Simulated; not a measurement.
# C₂H₄BrNO: a spread of methods and bases, part 2 of 2

Gaussian basis; the settings change from run to run.

## Step 7: SPW92/def2-mTZVP

Set apart from the defaults: charge +1, multiplicity 2, atoms shaken by 0.15 Å.

Contents of in.yaml:

```yaml
crystal:
  periodic: [false, false, false]
  atoms:
    - {symbol: C, position_ang: [-1.124371, -0.585022, -0.122460]}
    - {symbol: O, position_ang: [-0.731472, 0.587817, -0.046860]}
    - {symbol: C, position_ang: [0.698855, 0.975205, -0.217264]}
    - {symbol: N, position_ang: [1.934782, 0.411369, 0.451289]}
    - {symbol: Br, position_ang: [0.443951, 2.914312, -0.364824]}
    - {symbol: H, position_ang: [-2.037307, -0.949711, -0.007816]}
    - {symbol: H, position_ang: [-0.644920, -1.184547, 0.915517]}
    - {symbol: H, position_ang: [-0.546503, -1.545952, -0.640970]}
    - {symbol: H, position_ang: [1.630114, -0.604031, 0.790560]}
basis:
  gaussian: {orbitals: def2-mTZVP}
total_charge: 1
magnetization: {spin_polarized: true, initial_magnetization: 1}
hamiltonian: {xc: {name: SPW92}}
```

The run is started by

```console
> dft run in.yaml --threads 4 --pin off --events-out ev --progress --plain --max-ram 10444MiB
```

Standard output:

```text
Functional definition: SPW92
  name "SPW92"
  cite "Dirac, Proc. Camb. Phil. Soc. 26, 376 (1930) doi:10.1017/S0305004100016108"
  cite "Slater, Phys. Rev. 81, 385 (1951) doi:10.1103/PhysRev.81.385"
  cite "Perdew & Wang, Phys. Rev. B 45, 13244 (1992) doi:10.1103/PhysRevB.45.13244"
  exchange = slater_x
  correlation = pw_c
1200 factors; their error is unknown
mean field evaluation 1: about -75517.9674 eV, gradient 9.8e1 eV
mean field evaluation 2: about -74823.2659 eV, gradient 3.5e2 eV
mean field evaluation 4: about -75529.7094 eV, gradient 8.3e1 eV
mean field evaluation 8: about -75566.3778 eV, gradient 2.7e0 eV
mean field evaluation 16: about -75566.4241 eV, gradient 1.3e-1 eV
mean field evaluation 32: about -75566.3734 eV, gradient 1.8e-4 eV
mean field evaluation 64: about -75566.3376 eV, gradient 1.7e0 eV
mean field -75566.37342077 eV, -2777.0130024858 hartree, gradient 1.1e-5 eV, S^2 0.767258; 6 other end points of the search recorded, 0 dependent functions left out
reference -75566.37345631 eV, -2777.0130037918 hartree; 33, 32 occupied and 96, 97 virtual orbitals, 1200 factors
Total energy: -75566.37345631 eV, -2777.0130037918 hartree
```

Run time: 1.8 s. Hardware: 4 threads of Intel Xeon Platinum 8488C, shared host.

⟨S²⟩ 0.767.

## Step 8: PBE0-DH/6-31G*

Options: charge +1, multiplicity 2, atoms shaken by 0.03 Å.

Contents of in.yaml:

```yaml
crystal:
  periodic: [false, false, false]
  atoms:
    - {symbol: C, position_ang: [-0.915493, -0.765725, 0.100449]}
    - {symbol: O, position_ang: [-0.693036, 0.562807, -0.209787]}
    - {symbol: C, position_ang: [0.596383, 0.988746, -0.162798]}
    - {symbol: N, position_ang: [1.675804, 0.433490, 0.069960]}
    - {symbol: Br, position_ang: [0.619865, 2.847609, -0.556277]}
    - {symbol: H, position_ang: [-1.919372, -0.933031, -0.023343]}
    - {symbol: H, position_ang: [-0.526539, -1.047705, 1.036928]}
    - {symbol: H, position_ang: [-0.276634, -1.390743, -0.618385]}
    - {symbol: H, position_ang: [1.565138, -0.631039, 0.248092]}
basis:
  gaussian: {orbitals: "6-31G*"}
total_charge: 1
magnetization: {spin_polarized: true, initial_magnetization: 1}
hamiltonian: {xc: {name: PBE0-DH}}
```

Same command.

Standard output (excerpt; [...] marks lines left out):

```text
Functional definition: PBE0-DH
  name "PBE0-DH"
  cite "Brémond & Adamo, J. Chem. Phys. 135, 024106 (2011) doi:10.1063/1.3604569"
  cite "Perdew, Burke & Ernzerhof, Phys. Rev. Lett. 77, 3865 (1996) doi:10.1103/PhysRevLett.77.3865"
[...]
1010 factors; integrals over basis functions are off by at most 1.2e-3 eV
[...]
mean field -75681.58631910 eV, -2781.2469984053 hartree, gradient 8.1e-6 eV, S^2 0.788690; 8 other end points of the search recorded, 0 dependent functions left out
13 core orbitals not correlated: weight in the atoms' cores, before any rotation towards them, 1.000 or more for the frozen orbitals, at most 0.000 for the correlated occupied ones
reference -75681.58633301 eV, -2781.2469989164 hartree; 20, 19 occupied and 70, 71 virtual orbitals, 1010 factors
second order -28.39472331 eV of doubles, -0.00000000 eV of singles
Total energy: -75685.13567342 eV, -2781.3774347707 hartree
```

Wall time 8.5 s (4 threads of Intel Xeon Platinum 8488C, shared host).

⟨S²⟩ 0.789.

## Step 9: CAM-B3LYP/def2-SVPD

Set apart from the defaults: unrestricted orbitals, density fitting with cc-pVTZ-jkfit, the search for lower states set to full.

Contents of in.yaml:

```yaml
crystal:
  periodic: [false, false, false]
  atoms:
    - {symbol: C, position_ang: [-0.866521, -0.806889, 0.082833]}
    - {symbol: O, position_ang: [-0.663347, 0.568807, -0.202653]}
    - {symbol: C, position_ang: [0.601048, 0.995661, -0.161876]}
    - {symbol: N, position_ang: [1.669881, 0.397782, 0.086951]}
    - {symbol: Br, position_ang: [0.627916, 2.843820, -0.572283]}
    - {symbol: H, position_ang: [-1.938595, -0.969590, 0.004048]}
    - {symbol: H, position_ang: [-0.532140, -1.049346, 1.095443]}
    - {symbol: H, position_ang: [-0.345482, -1.437607, -0.642894]}
    - {symbol: H, position_ang: [1.535640, -0.588837, 0.293330]}
basis:
  gaussian: {orbitals: def2-SVPD, fitting: {mean_field: cc-pVTZ-jkfit}}
magnetization: {spin_polarized: true, initial_magnetization: 0}
hamiltonian: {xc: {name: CAM-B3LYP}}
scf: {lower_state_search: full}
output: {forces: true}
```

Same command.

Standard output (excerpt; [...] marks lines left out):

```text
Functional definition: CAM-B3LYP
  name "CAM-B3LYP"
  cite "Yanai, Tew & Handy, Chem. Phys. Lett. 393, 51 (2004) doi:10.1016/j.cplett.2004.06.011"
  cite "Iikura, Tsuneda, Yanai & Hirao, J. Chem. Phys. 115, 3540 (2001) doi:10.1063/1.1383587"
  cite "Becke, Phys. Rev. A 38, 3098 (1988) doi:10.1103/PhysRevA.38.3098"
  cite "Lee, Yang & Parr, Phys. Rev. B 37, 785 (1988) doi:10.1103/PhysRevB.37.785"
  cite "Vosko, Wilk & Nusair, Can. J. Phys. 58, 1200 (1980) doi:10.1139/p80-159"
[...]
  # Exact exchange under (alpha + beta erf(omega r))/r, Becke's under what is left of 1/r.
[...]
643 factors; integrals over basis functions are off by at most 2.6e-1 eV
643 factors; integrals over basis functions are off by at most 2.2e-3 eV
[...]
mean field -75710.44666748 eV, -2782.3075966461 hartree, gradient 9.8e-6 eV, S^2 0.000000; 0 other end points of the search recorded, 0 dependent functions left out
[...]
Total energy: -75710.44679354 eV, -2782.3076012788 hartree
Atom 0 at    -0.866521    -0.806889     0.082833 Å, force    -0.187915     0.107326    -0.044234 eV/Å
Atom 1 at    -0.663347     0.568807    -0.202653 Å, force     0.220677    -0.243072     0.078359 eV/Å
Atom 2 at     0.601048     0.995661    -0.161876 Å, force    -0.106934     0.394036    -0.099999 eV/Å
Atom 3 at     1.669881     0.397782     0.086951 Å, force    -0.057753    -0.190706     0.037021 eV/Å
Atom 4 at     0.627916     2.843820    -0.572283 Å, force     0.027763     0.184634    -0.038351 eV/Å
Atom 5 at    -1.938595    -0.969590     0.004048 Å, force    -0.187091    -0.055348    -0.007659 eV/Å
Atom 6 at    -0.532140    -1.049346     1.095443 Å, force     0.064980    -0.017416     0.192258 eV/Å
Atom 7 at    -0.345482    -1.437607    -0.642894 Å, force     0.102007    -0.093835    -0.149464 eV/Å
Atom 8 at     1.535640    -0.588837     0.293330 Å, force     0.124266    -0.085619     0.032069 eV/Å
Dipole moment:    -0.409448    -0.654871     0.102313 e Å
```

It took 3.2 s on 4 threads of Intel Xeon Platinum 8488C, shared host; peak memory 0.62 GiB.

Largest force 0.420 eV/Å, dipole 3.74 D, ⟨S²⟩ 0.000.

## Step 10: PBE-QIDH/def2-TZVPP

Options: coordinates scaled by 0.92, high accuracy, the search for lower states set to light.

Contents of in.yaml:

```yaml
crystal:
  periodic: [false, false, false]
  atoms:
    - {symbol: C, position_ang: [-0.797199, -0.742338, 0.076207]}
    - {symbol: O, position_ang: [-0.610279, 0.523303, -0.186440]}
    - {symbol: C, position_ang: [0.552965, 0.916008, -0.148926]}
    - {symbol: N, position_ang: [1.536290, 0.365959, 0.079995]}
    - {symbol: Br, position_ang: [0.577683, 2.616315, -0.526501]}
    - {symbol: H, position_ang: [-1.783507, -0.892023, 0.003724]}
    - {symbol: H, position_ang: [-0.489569, -0.965398, 1.007808]}
    - {symbol: H, position_ang: [-0.317843, -1.322598, -0.591462]}
    - {symbol: H, position_ang: [1.412789, -0.541730, 0.269864]}
basis:
  gaussian: {orbitals: def2-TZVPP}
hamiltonian: {xc: {name: PBE-QIDH}}
accuracy: high
scf: {lower_state_search: light}
output: {forces: true}
```

Same command.

Standard output (excerpt; [...] marks lines left out):

```text
Functional definition: PBE-QIDH
  name "PBE-QIDH"
  cite "Brémond, Sancho-García, Pérez-Jiménez & Adamo, J. Chem. Phys. 141, 031101 (2014) doi:10.1063/1.4890314"
  cite "Perdew, Burke & Ernzerhof, Phys. Rev. Lett. 77, 3865 (1996) doi:10.1103/PhysRevLett.77.3865"
[...]
3882 factors; integrals over basis functions are off by at most 7.3e-9 eV
[...]
mean field -75687.83225879 eV, -2781.4765324552 hartree, gradient 3.0e-8 eV, S^2 0.000000; 0 other end points of the search recorded, 0 dependent functions left out
13 core orbitals not correlated: weight in the atoms' cores, before any rotation towards them, 1.000 or more for the frozen orbitals, at most 0.000 for the correlated occupied ones
reference -75687.83225977 eV, -2781.4765324913 hartree; 20, 20 occupied and 195, 195 virtual orbitals, 3882 factors
second order -31.26035547 eV of doubles, -0.00000000 eV of singles
[...]
Total energy: -75698.25237826 eV, -2781.8594647828 hartree
Atom 0 at    -0.797199    -0.742338     0.076207 Å, force    -0.593163    -1.238282     0.212882 eV/Å
Atom 1 at    -0.610279     0.523303    -0.186440 Å, force    -5.569041     2.022181    -1.051048 eV/Å
Atom 2 at     0.552965     0.916008    -0.148926 Å, force    -2.753909     4.608920    -1.327528 eV/Å
Atom 3 at     1.536290     0.365959     0.079995 Å, force     9.635884    -2.075311     1.501975 eV/Å
Atom 4 at     0.577683     2.616315    -0.526501 Å, force     0.215265     5.211245    -1.142226 eV/Å
Atom 5 at    -1.783507    -0.892023     0.003724 Å, force    -3.658119    -0.949554    -0.180671 eV/Å
Atom 6 at    -0.489569    -0.965398     1.007808 Å, force     1.057426    -1.045014     3.393788 eV/Å
Atom 7 at    -0.317843    -1.322598    -0.591462 Å, force     1.674375    -2.327436    -2.347184 eV/Å
Atom 8 at     1.412789    -0.541730     0.269864 Å, force    -0.008719    -4.206749     0.940011 eV/Å
Dipole moment:    -0.429757    -0.613258     0.090832 e Å
```

Wall time 32 s (4 threads of Intel Xeon Platinum 8488C, shared host); peak memory 1.6 GiB.

Largest force 9.971 eV/Å, dipole 3.62 D.

## Step 11: The runs in one table

```
               level  charge  multiplicity  geometry  functions  energy (eV)   time
         PBE/cc-pVDZ       0             1   relaxed        103   -75704.399  1.5 s
    wB97M-V/def2-SVP       0             1   relaxed        108   -75702.966  3.3 s
  r2SCAN/aug-cc-pVDZ       0             1    shaken        164   -75715.397  2.9 s
      wB97/def2-SVPD       0             1   relaxed        156   -75712.695  2.6 s
r2SCAN0/x2c-TZVPPall       0             1   relaxed        228   -76596.227  4.2 s
    SPW92/def2-mTZVP       1             2    shaken        129   -75566.373  1.8 s
      PBE0-DH/6-31G*       1             2    shaken        103   -75685.136  8.5 s
 CAM-B3LYP/def2-SVPD       0             1   relaxed        156   -75710.447  3.2 s
 PBE-QIDH/def2-TZVPP       0             1    scaled        228   -75698.252   32 s
```

## Step 12: Summary of results

The summary covers parts 1 to 2.

| quantity | value |
| --- | --- |
| runs | 9 |
| quickest | PBE/cc-pVDZ, 1.5 s |
| slowest | PBE-QIDH/def2-TZVPP, 32 s |
| spread of total energies, same state and geometry | 893.3 eV |
| dipole, same state and geometry | 3.50 to 3.74 D |

**Reading.** PBE-QIDH/def2-TZVPP took 21 times as long as PBE/cc-pVDZ. The jobs differ in tasks and options as well as level. Total energies at one charge and spin differ by 893 eV between levels, so only differences within one level mean anything. Some of these runs are scalar-relativistic and others not, which shifts the totals of all-electron atoms past neon by several eV an atom and more; core potentials, where a basis has them, take the core out of the total altogether. At the PBE0-D4/def2-TZVP geometry and in the same state, the sound runs without point charges leave forces up to 1.50 eV/Å (PBE/cc-pVDZ), against 10.0 eV/Å where the atoms were moved. At that geometry and state the dipole changes by 7 % between the lowest and highest value.
